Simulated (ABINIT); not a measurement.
# MoPd (P1) in ABINIT: single point with PBEsol

Aim: the single point of MoPd with PBEsol.

All numbers are computed with ABINIT 10.8.3 (patched build); they aren't measurements. Logs are shortened: lines on timing, memory, paths and dates and some standing lists are left out, and cuts for length are marked. The log counts tension as positive stress, the text compression.

## 1. The cell of the first run

The typed cell holds 2 atoms: a = 4.913 Å, b = 4.913 Å, c = 4.913 Å, α = 32.81°, β = 32.81°, γ = 32.81°.

The cell comes from a database or a generator and needn't be the stable form of this composition.

## 2. Single point, PBEsol (atoms moved at random, drawn with an rms of 0.05 Å)

run.abi reads:

```
pp_dirpath "./"
pseudos "Pd.upf, Mo.upf"

acell 9.284960394 9.284960394 9.284960394
rprim
     0.2824258045     0.1630586142     0.9453293359
    -0.2824258045     0.1630586142     0.9453293359
     0.0000000000    -0.3261172285     0.9453293359
ntypat 2
znucl 46 42
natom 2
typat 1 2
xred
     0.4733910000     0.5192480000     0.5022040000
    -0.0194760000     0.0339920000    -0.0112180000
chkprim 0
chksymtnons 0
tolsym 1.0e-6

ecut 41.0

kptopt 1
ngkpt 11 11 11
nshiftk 1
shiftk 0.0 0.0 0.0

ixc -116133

nband 20
occopt 3
tsmear 0.05 eV

nstep 100
tolvrs 1.0e-10

iomode 3
prtwf 0
prtden 0
prteig 0
prtebands 0
```

Potentials or basis: PseudoDojo NC SR PBEsol v0.4.1 standard.

Launch:

```bash
abinit run.abi > log 2>&1
```

run.abo:

```text
.Version 10.8.3 of ABINIT
 Symmetries : space group P1 (#  1); Bravais aP (primitive triclinic)
================================================================================
 Values of the parameters that define the memory need of the present run
     intxc =       0    ionmov =       0      iscf =       7    lmnmax =       6
     lnmax =       6     mgfft =      54  mpssoang =       3    mqgrid =    3001
     natom =       2  nloc_mem =       1    nspden =       1   nspinor =       1
    nsppol =       1      nsym =       1    n1xccc =    2501    ntypat =       2
    occopt =       3   xclevel =       2
       mpw =        2652          nfft =      157464          nkpt =         666
================================================================================
================================================================================

--------------------------------------------------------------------------------
------------- Echo of variables that govern the present computation ------------
--------------------------------------------------------------------------------
 -outvars: echo values of preprocessed input variables --------
            acell      9.2849603940E+00  9.2849603940E+00  9.2849603940E+00 Bohr
              amu      1.06420000E+02  9.59400000E+01
          chkprim           0
      chksymtnons           0
             ecut      4.10000000E+01 Hartree
                       outvar_i_n : Printing only first  50 k-points.
              ixc     -116133
                       outvar_i_n : Printing only first  50 k-points.
         kptrlatt       11    0    0      0   11    0      0    0   11
          kptrlen      5.76908730E+01
            natom           2
            nband          20
            ngfft          54      54      54
             nkpt         666
            nstep         100
             nsym           1
           ntypat           2
                       prtocc : prtvol=0, do not print more k-points.
           occopt           3
           prtden           0
        prtebands           0
           prteig           0
            prtwf           0
            rprim      2.8242580450E-01  1.6305861420E-01  9.4532933590E-01
                      -2.8242580450E-01  1.6305861420E-01  9.4532933590E-01
                       0.0000000000E+00 -3.2611722850E-01  9.4532933590E-01
          spgroup           1
           tolsym      1.00000000E-06
           tolvrs      1.00000000E-10
           tsmear      1.83746611E-03 Hartree
            typat      1  2
                       outvars : Printing only first  50 k-points.
           xangst     -6.3634289907E-02 -9.4289755473E-03  6.9432036814E+00
                      -7.4195830795E-02  2.9604851336E-02  1.5318455344E-02
            xcart     -1.2025138014E-01 -1.7818181432E-02  1.3120753394E+01
                      -1.4020979989E-01  5.5945061023E-02  2.8947685271E-02
             xred      4.7339100000E-01  5.1924800000E-01  5.0220400000E-01
                      -1.9476000000E-02  3.3992000000E-02 -1.1218000000E-02
            znucl       46.00000   42.00000

================================================================================

 chkinp: Checking input parameters for consistency.

================================================================================
== DATASET  1 ==================================================================

--- !DatasetInfo
iteration_state: {dtset: 1, }
dimensions: {natom: 2, nkpt: 666, mband: 20, nsppol: 1, nspinor: 1, nspden: 1, mpw: 2652, }
cutoff_energies: {ecut:  41.0, pawecutdg:  -1.0, }
electrons: {nelect:   3.20000000E+01, charge:   0.00000000E+00, occopt:   3.00000000E+00, tsmear:   1.83746611E-03, }
meta: {optdriver: 0, ionmov: 0, optcell: 0, iscf: 7, paral_kgb: 0, }
...

 Real(R)+Recip(G) space primitive vectors, cartesian coordinates (Bohr,Bohr^-1):
 R(1)=  2.6223124  1.5139928  8.7773454  G(1)=  0.1906714  0.1100842  0.0379766
 R(2)= -2.6223124  1.5139928  8.7773454  G(2)= -0.1906714  0.1100842  0.0379766
 R(3)=  0.0000000 -3.0279856  8.7773454  G(3)=  0.0000000 -0.2201684  0.0379766
 Unit cell volume ucvol=  2.0908490E+02 bohr^3
 Angles (23,13,12)=  3.28100756E+01  3.28100756E+01  3.28100756E+01 degrees

 getcut: wavevector=  0.0000  0.0000  0.0000  ngfft=  54  54  54
         ecut(hartree)=     41.000   => boxcut(ratio)=   2.01831

--- Pseudopotential description ------------------------------------------------
- pspini: atom type   1  psp file is ./Pd.upf
12 -116133 2 -1 1238                          pspcod,pspxc,lmax,lloc,mmax
     nproj     2     2     2

- pspini: atom type   2  psp file is ./Mo.upf
12 -116133 2 -1 1640                          pspcod,pspxc,lmax,lloc,mmax
     nproj     2     2     2

   1.34791985E+03                                ecore*ucvol(ha*bohr**3)
--------------------------------------------------------------------------------

================================================================================

--- !BeginCycle
iteration_state: {dtset: 1, }
solver: {iscf: 7, nstep: 100, nline: 4, wfoptalg: 0, }
tolerances: {tolvrs: 1.00E-10, }
...

     iter   Etot(hartree)      deltaE(h)  residm     vres2
 ETOT  1  -203.29770343632    -2.033E+02 3.875E-01 4.837E+04
 ETOT  2  -200.90377953675     2.394E+00 1.448E-01 1.399E+05
 ETOT  3  -204.60369325981    -3.700E+00 1.063E-01 1.663E+04
 ETOT  4  -205.08720963207    -4.835E-01 1.806E-01 1.380E+03
 ETOT  5  -205.10432903678    -1.712E-02 1.001E-01 8.629E+02
 ETOT  6  -205.12966357198    -2.533E-02 1.061E-02 3.043E+01
 ETOT  7  -205.13026370246    -6.001E-04 1.299E-02 8.812E+00
 ETOT  8  -205.13052149839    -2.578E-04 1.943E-03 8.213E-01
 ETOT  9  -205.13054308081    -2.158E-05 5.687E-04 1.202E-01
 ETOT 10  -205.13054682994    -3.749E-06 1.539E-04 6.167E-04
 ETOT 11  -205.13054684766    -1.772E-08 3.640E-04 3.709E-06
 ETOT 12  -205.13054684777    -1.105E-10 8.992E-05 2.157E-08
 ETOT 13  -205.13054684777    -4.917E-12 2.085E-04 5.660E-10
 ETOT 14  -205.13054684777     3.780E-12 4.864E-05 3.161E-12

 At SCF step   14       vres2   =  3.16E-12 < tolvrs=  1.00E-10 =>converged.

 Cartesian components of stress tensor (hartree/bohr^3)
  sigma(1 1)=  3.28498802E-04  sigma(3 2)= -5.65859649E-06
  sigma(2 2)=  3.21911035E-04  sigma(3 1)=  8.15593801E-07
  sigma(3 3)=  3.30862653E-04  sigma(2 1)= -6.54269309E-07

--- !ResultsGS
iteration_state: {dtset: 1, }
comment   : Summary of ground state results
lattice_vectors:
- [  2.6223124,   1.5139928,   8.7773454, ]
- [ -2.6223124,   1.5139928,   8.7773454, ]
- [  0.0000000,  -3.0279856,   8.7773454, ]
lattice_lengths: [   9.28496,    9.28496,    9.28496, ]
lattice_angles: [ 32.810,  32.810,  32.810, ] # degrees, (23, 13, 12)
lattice_volume:   2.0908490E+02
convergence: {deltae:  3.780E-12, res2:  3.161E-12, residm:  4.864E-05, diffor: null, }
etotal    :  -2.05130547E+02
entropy   :   0.00000000E+00
fermie    :   5.40584044E-01
cartesian_stress_tensor: # hartree/bohr^3
- [  3.28498802E-04,  -6.54269309E-07,   8.15593801E-07, ]
- [ -6.54269309E-07,   3.21911035E-04,  -5.65859649E-06, ]
- [  8.15593801E-07,  -5.65859649E-06,   3.30862653E-04, ]
pressure_GPa:  -9.6233E+00
xred      :
- [  4.7339E-01,   5.1925E-01,   5.0220E-01, Pd]
- [ -1.9476E-02,   3.3992E-02,  -1.1218E-02, Mo]
cartesian_forces: # hartree/bohr
- [ -2.80988943E-04,   1.06450561E-03,   4.38484556E-03, ]
- [  2.80988943E-04,  -1.06450561E-03,  -4.38484556E-03, ]
force_length_stats: {min:   4.52095096E-03, max:   4.52095096E-03, mean:   4.52095096E-03, }
...

 Integrated electronic density in atomic spheres:
 ------------------------------------------------
 Atom  Sphere_radius  Integrated_density
    1        2.00000         15.22064731
    2        2.00000         10.48036348
================================================================================

 ----iterations are completed or convergence reached----

 Mean square residual over all n,k,spin=   22.752E-09; max=  48.641E-06
 reduced coordinates (array xred) for    2 atoms
       0.473391000000      0.519248000000      0.502204000000
      -0.019476000000      0.033992000000     -0.011218000000
 rms dE/dt=  3.8559E-02; max dE/dt=  4.0834E-02; dE/dt below (all hartree)
    1      -0.039363905824     -0.040837591662     -0.035265800910
    2       0.039360328633      0.040834005959      0.035262192340

 cartesian coordinates (angstrom) at end:
    1     -0.06363428990693    -0.00942897554731     6.94320368139254
    2     -0.07419583079450     0.02960485133580     0.01531845534363

 cartesian forces (hartree/bohr) at end:
    1     -0.00028098894266     0.00106450560709     0.00438484556308
    2      0.00028098894266    -0.00106450560709    -0.00438484556308
 frms,max,avg= 2.6101723E-03 4.3848456E-03  -8.116E-10 -2.986E-09  2.045E-07 h/b

 cartesian forces (eV/Angstrom) at end:
    1     -0.01444903237933     0.05473907919408     0.22547782457090
    2      0.01444903237933    -0.05473907919408    -0.22547782457090
 frms,max,avg= 1.3422045E-01 2.2547782E-01  -4.173E-08 -1.535E-07  1.052E-05 e/A
 length scales=  9.284960394000  9.284960394000  9.284960394000 bohr
              =  4.913389441308  4.913389441308  4.913389441308 angstroms
 Fermi (or HOMO) energy (hartree) =   0.54058   Average Vxc (hartree)=  -0.50434
 Eigenvalues (hartree) for nkpt= 666  k points:
 kpt#   1, nband= 20, wtk=  0.00075, kpt=  0.0000  0.0000  0.0000 (reduced coord)
  -2.57327   -1.70150   -1.32048   -1.30594   -1.30590   -0.75292   -0.72323   -0.72322
   0.26764    0.33735    0.42237    0.42240    0.44589    0.45454    0.45461    0.53704
   0.53723    0.55878    0.63318    0.63331
      occupation numbers for kpt#   1
   2.00000    2.00000    2.00000    2.00000    2.00000    2.00000    2.00000    2.00000
   2.00000    2.00000    2.00000    2.00000    2.00000    2.00000    2.00000    1.74657
   1.72244    0.00010    0.00000    0.00000
 prteigrs : prtvol=0 or 1, do not print more k-points.

--- !EnergyTerms
iteration_state     : {dtset: 1, }
comment             : Components of total free energy in Hartree
kinetic             :  6.75254051959639E+01
hartree             :  3.71399897465187E+01
xc                  : -3.06937342405089E+01
Ewald energy        : -1.57791829123155E+02
psp_core            :  6.44675841351537E+00
local_psp           : -1.37459142616204E+02
non_local_psp       :  9.70284675827835E+00
internal            : -2.05129705865591E+02
'-kT*entropy'       : -8.40982178619717E-04
total_energy        : -2.05130546847770E+02
total_energy_eV     : -5.58188654112397E+03
band_energy         : -1.40248221834477E+01
...

 Cartesian components of stress tensor (hartree/bohr^3)
  sigma(1 1)=  3.28498802E-04  sigma(3 2)= -5.65859649E-06
  sigma(2 2)=  3.21911035E-04  sigma(3 1)=  8.15593801E-07
  sigma(3 3)=  3.30862653E-04  sigma(2 1)= -6.54269309E-07

-Cartesian components of stress tensor (GPa)         [Pressure= -9.6233E+00 GPa]
- sigma(1 1)=  9.66476843E+00  sigma(3 2)= -1.66481656E-01
- sigma(2 2)=  9.47094962E+00  sigma(3 1)=  2.39955981E-02
- sigma(3 3)=  9.73431534E+00  sigma(2 1)= -1.92492676E-02

== END DATASET(S) ==============================================================
================================================================================

 -outvars: echo values of variables after computation  --------
            acell      9.2849603940E+00  9.2849603940E+00  9.2849603940E+00 Bohr
           etotal     -2.0513054685E+02
            fcart     -2.8098894266E-04  1.0645056071E-03  4.3848455631E-03
                       2.8098894266E-04 -1.0645056071E-03 -4.3848455631E-03
            rprim      2.8242580450E-01  1.6305861420E-01  9.4532933590E-01
                      -2.8242580450E-01  1.6305861420E-01  9.4532933590E-01
                       0.0000000000E+00 -3.2611722850E-01  9.4532933590E-01
           strten      3.2849880197E-04  3.2191103453E-04  3.3086265333E-04
                      -5.6585964889E-06  8.1559380119E-07 -6.5426930855E-07
           xangst     -6.3634289907E-02 -9.4289755473E-03  6.9432036814E+00
                      -7.4195830795E-02  2.9604851336E-02  1.5318455344E-02
             xred      4.7339100000E-01  5.1924800000E-01  5.0220400000E-01
                      -1.9476000000E-02  3.3992000000E-02 -1.1218000000E-02
 Calculation completed.
```

Run time: 54 min. Hardware: 1 thread of Arm Neoverse V1, shared host; peak memory 0.64 GiB.

What came out:

```
Free energy                                           : -5581.8865 eV
Pressure                                              : -9.6 GPa
Largest force                                         : 0.232 eV/Å
Band gap on the k mesh                                : none (metal or under the smearing width)
Valence electrons inside the program's atomic spheres : Pd 15.22; Mo 10.48
```

Forces in eV/Å, atoms in the order of the input:
```
Pd  -0.014  0.055  0.225
Mo   0.014 -0.055 -0.225
```

Levels at points of the mesh, in eV from the Fermi level:
```
           k point  band 14  band 15  band 16  band 17  band 18  band 19
(0.00, 0.00, 0.00)    -2.34    -2.34    -0.10    -0.09     0.50     2.52
```
